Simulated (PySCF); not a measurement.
**C10H12O: NMR shifts**

Aim: predict the NMR shifts of C10H12O (`CCCC(=O)c1ccccc1`).

Programs: PySCF 2.14.0, with density-fitted response routines of our own. Each step states its level of theory. These are calculated values for one molecule in the gas phase, unless marked as measured. Atoms count from 0, in the outputs and in this text.

**Measured values to compare with.**

Pretsch, Buehlmann, Badertscher, Structure Determination of Organic Compounds, 4th ed. (2009) reports, for a solution: 13C shift of C2 against TMS 40.4 ppm; 13C shift of C1 against TMS 17.7 ppm; 13C shift of C0 against TMS 13.8 ppm; 1H shift of H16, H17 against TMS 2.86 ppm; 1H shift of H14, H15 against TMS 1.72 ppm; 1H shift of H11, H12, H13 against TMS 1.02 ppm.

The results are compared with them further down.

## Step 1: The starting structure

23 atoms, charge 0, multiplicity 1; geometry from: GFN2-xTB.

Bonds of the start (Å): C0–C1 1.52, C1–C2 1.53, C2–C3 1.51, C3–O4 1.21, C3–C5 1.49, C5–C6 1.40, C6–C7 1.38, C7–C8 1.39, C8–C9 1.39, C9–C10 1.38, C10–C5 1.39, C0–H11 1.09, C0–H12 1.09, C0–H13 1.09, C1–H14 1.09, C1–H15 1.09, C2–H16 1.09, C2–H17 1.09, C6–H18 1.08, C7–H19 1.08, C8–H20 1.08, C9–H21 1.08, C10–H22 1.08.

## Step 2: NMR shieldings: PBE0/pcSseg-1

The job: settings as JSON, then the geometry in Å.

```
{"job": {"kind": "nmr", "xc": "PBE0", "basis": "pcSseg-1"}, "charge": 0, "multiplicity": 1}
C      3.790740     0.958604     0.186828
C      2.795045    -0.193166     0.207235
C      1.355551     0.300048     0.086087
C      0.361367    -0.842285     0.105805
O      0.714486    -1.996609     0.205312
C     -1.080383    -0.487407    -0.003769
C     -2.001103    -1.536306     0.012043
C     -3.356250    -1.290673    -0.084518
C     -3.814009     0.011975    -0.199005
C     -2.909960     1.061952    -0.216036
C     -1.551949     0.819526    -0.119227
H      3.713581     1.518201    -0.743337
H      4.806486     0.581570     0.274446
H      3.607522     1.641785     1.013962
H      2.899570    -0.757057     1.135940
H      3.004320    -0.879049    -0.615506
H      1.121872     0.976858     0.912209
H      1.227285     0.854243    -0.847716
H     -1.623586    -2.544382     0.101259
H     -4.056845    -2.112303    -0.071242
H     -4.872945     0.210161    -0.275820
H     -3.267325     2.077239    -0.306010
H     -0.868221     1.654060    -0.135042
```

With the program's defaults for keys left out, this is: GIAO PBE0/pcSseg-1 NMR shielding, non-relativistic, gas phase.

Standard output:

```text
coarse grid: 19392 points
cycle   1  E = -462.6895749442  dE =  1.797e+00  |g| = 8.349e-01  |ddm| = 4.635e+00
cycle   2  E = -462.3064547882  dE =  3.831e-01  |g| = 1.636e+00  |ddm| = 3.133e+00
cycle   3  E = -462.8289840071  dE = -5.225e-01  |g| = 2.119e-01  |ddm| = 2.439e+00
cycle   4  E = -462.8392119389  dE = -1.023e-02  |g| = 6.144e-02  |ddm| = 2.827e-01
cycle   5  E = -462.8400103295  dE = -7.984e-04  |g| = 2.002e-02  |ddm| = 8.293e-02
cycle   6  E = -462.8401021424  dE = -9.181e-05  |g| = 7.135e-03  |ddm| = 2.389e-02
cycle   7  E = -462.8401151969  dE = -1.305e-05  |g| = 1.986e-03  |ddm| = 8.254e-03
cycle   8  E = -462.8401161029  dE = -9.060e-07  |g| = 4.777e-04  |ddm| = 3.016e-03
final grid: 187752 points
cycle   9  E = -462.9171927012  dE = -5.551e-05  |g| = 1.314e-02  |ddm| = 7.249e-02
cycle  10  E = -462.9171244447  dE =  6.826e-05  |g| = 2.300e-02  |ddm| = 3.625e-02
cycle  11  E = -462.9172286432  dE = -1.042e-04  |g| = 3.641e-03  |ddm| = 2.558e-02
cycle  12  E = -462.9172313705  dE = -2.727e-06  |g| = 3.500e-04  |ddm| = 3.740e-03
cycle  13  E = -462.9172313886  dE = -1.808e-08  |g| = 2.268e-04  |ddm| = 6.602e-04
cycle  14  E = -462.9172314021  dE = -1.348e-08  |g| = 6.005e-05  |ddm| = 3.062e-04
cycle  15  E = -462.9172314030  dE = -9.336e-10  |g| = 1.687e-05  |ddm| = 7.169e-05
converged SCF energy = -462.9172314030

GIAO shielding tensors (ppm)
atom      isotropic    diamagn.    paramagn.     s11        s22        s33       span
  0 C      170.988     244.261     -73.272    161.337    164.393    187.235     25.898
  1 C      165.557     243.879     -78.322    160.099    165.807    170.765     10.667
  2 C      141.951     257.359    -115.408    122.095    131.552    172.205     50.110
  3 C      -16.142     251.001    -267.143   -104.755    -40.803     97.132    201.887
  4 O     -293.316     402.024    -695.340   -889.219   -382.624    391.895   1281.114
  5 C       46.485     261.549    -215.064    -45.377     21.544    163.288    208.665
  6 C       51.184     245.702    -194.519    -56.405     22.865    187.091    243.496
  7 C       52.518     254.913    -202.395    -58.028     37.702    177.880    235.908
  8 C       48.000     254.410    -206.411    -65.137     31.476    177.661    242.798
  9 C       53.691     253.545    -199.854    -57.097     40.378    177.793    234.890
 10 C       53.206     252.918    -199.712    -47.521     29.894    177.246    224.768
 11 H       30.757      28.354       2.403     26.643     28.919     36.711     10.067
 12 H       30.258      25.164       5.094     25.254     27.807     37.713     12.459
 13 H       30.756      28.315       2.441     26.636     28.923     36.709     10.072
 14 H       29.829      30.960      -1.131     24.556     29.640     35.291     10.735
 15 H       29.826      30.999      -1.173     24.547     29.639     35.290     10.743
 16 H       28.814      35.356      -6.542     24.142     29.392     32.909      8.767
 17 H       28.817      35.401      -6.583     24.164     29.406     32.883      8.718
 18 H       22.930      33.424     -10.494     18.094     23.047     27.649      9.554
 19 H       23.889      28.784      -4.895     20.308     24.390     26.970      6.663
 20 H       23.900      28.195      -4.295     20.728     24.086     26.885      6.157
 21 H       23.998      30.514      -6.517     20.417     24.243     27.333      6.916
 22 H       23.525      35.377     -11.852     19.161     22.199     29.216     10.056
```

Run time: 61 s. Hardware: 1 thread, shared host.

Shifts follow as δ = σ(reference) − σ, with reference shieldings (ppm) from runs at the same level and on the same kind of geometry: 1H TMS 31.72, 13C TMS 186.9, 17O H2O 336.1. The references are single molecules in the gas phase, so shifts against H2O, NH3, PH3, H3PO4 or CFCl3 are not on the usual liquid scales and can be off by tens of ppm. Atoms listed in one row are averaged.

```tsv
atoms	environment	σ (ppm)	δ (ppm)	δ scaled to CDCl3	measured
C3	ketone carbonyl carbon	-16.1	203.1	196.3	–
C5	substituted aromatic carbon	46.5	140.4	135.2	–
C8	aromatic CH	48.0	138.9	133.7	–
C6, C10	aromatic CH	52.2	134.7	129.6	–
C7, C9	aromatic CH	53.1	133.8	128.7	–
C2	sp3 CH2 α to a carbonyl	142.0	45.0	42.0	40.4
C1	sp3 CH2	165.6	21.4	18.9	17.7
C0	methyl carbon	171.0	15.9	13.6	13.8
H18, H22	hydrogen on an aromatic CH	23.23	8.49	8.11	–
H20	hydrogen on an aromatic CH	23.90	7.82	7.48	–
H19, H21	hydrogen on an aromatic CH	23.94	7.77	7.43	–
H16, H17	hydrogen on an sp3 CH2 α to a carbonyl	28.82	2.90	2.84	2.86
H14, H15	hydrogen on an sp3 CH2	29.83	1.89	1.89	1.72
H11, H12, H13	hydrogen on a methyl carbon	30.59	1.13	1.17	1.02
O4	ketone oxygen	-293.3	629.4	–	–
```

The scaled column applies a straight-line fit of computed shieldings to shifts measured in CDCl3 (root-mean-square error 0.16 ppm for H, 1.9 ppm for C).

Measured values: solution, not stated per compound (mostly CDCl3 or CCl4); Pretsch, Buehlmann, Badertscher, Structure Determination of Organic Compounds, 4th ed. (2009), against TMS.

Charges from the same density, by scheme (e):

```tsv
atoms	Mulliken	IAO	Hirshfeld	ESP fit
C0	-0.25	-0.42	-0.12	-0.43
C1	-0.24	-0.24	-0.07	0.24
C2	-0.29	-0.31	-0.08	-0.16
C3	0.33	0.38	0.16	0.53
O4	-0.37	-0.42	-0.22	-0.51
C5	-0.34	-0.07	-0.02	-0.12
C6, C10	0.01	-0.13	-0.04	-0.09
C7, C9	-0.06	-0.15	-0.05	-0.17
C8	-0.06	-0.14	-0.04	-0.09
```

Mayer bond orders: C0–C1 1.06, C1–C2 1.04, C2–C3 1.00, C3–O4 1.99, C3–C5 0.97, C5–C6 1.42, C6–C7 1.44, C7–C8 1.42, C8–C9 1.43, C9–C10 1.45, C10–C5 1.37.

Ring of atoms C5, C6, C7, C8, C9, C10: NICS(0) -8.3, NICS(1) -11.3, NICS(1)zz -27.8 ppm (means of both faces).

## Step 3: Summary of results

```
                                                               quantity                                                                                                        value
13C shifts against TMS (PBE0/pcSseg-1, means over atoms taken as alike)                                                      203.1, 140.4, 138.9, 134.7, 133.8, 45.0, 21.4, 15.9 ppm
 1H shifts against TMS (PBE0/pcSseg-1, means over atoms taken as alike)                                                                       8.49, 7.82, 7.77, 2.90, 1.89, 1.13 ppm
                                 17O shifts against H2O (PBE0/pcSseg-1)                                                                                                    629.4 ppm
                               measured, and computed on the same scale  C2 δ 40.4, 45.0; C1 δ 17.7, 21.4; C0 δ 13.8, 15.9; H16 δ 2.86, 2.90; H14 δ 1.72, 1.89; H11 δ 1.02, 1.13 ppm
```

**Reading.** The most deshielded carbon is C3 (ketone carbonyl carbon), at 203.1 ppm: low-lying n→π* states of the double bond to the heteroatom give a large paramagnetic term (-267 ppm). At PBE0/pcSseg-1: The largest span, 1281 ppm, is at O4, where the paramagnetic term is -695 ppm. 3 measured 13C shifts can be compared: mean absolute error 3.5 ppm, mean signed error +3.5 ppm. Against the measured 1H shifts the unscaled results are off by 0.11 ppm on average (signed mean +0.11, 3 signals). Vibration, temperature and solvent are missing from the calculation, and it holds one conformer, so part of the miss against the measured shifts is not the functional's. NICS(1)zz of -28 ppm above the planar ring from C5 marks a diatropic (aromatic) ring current.
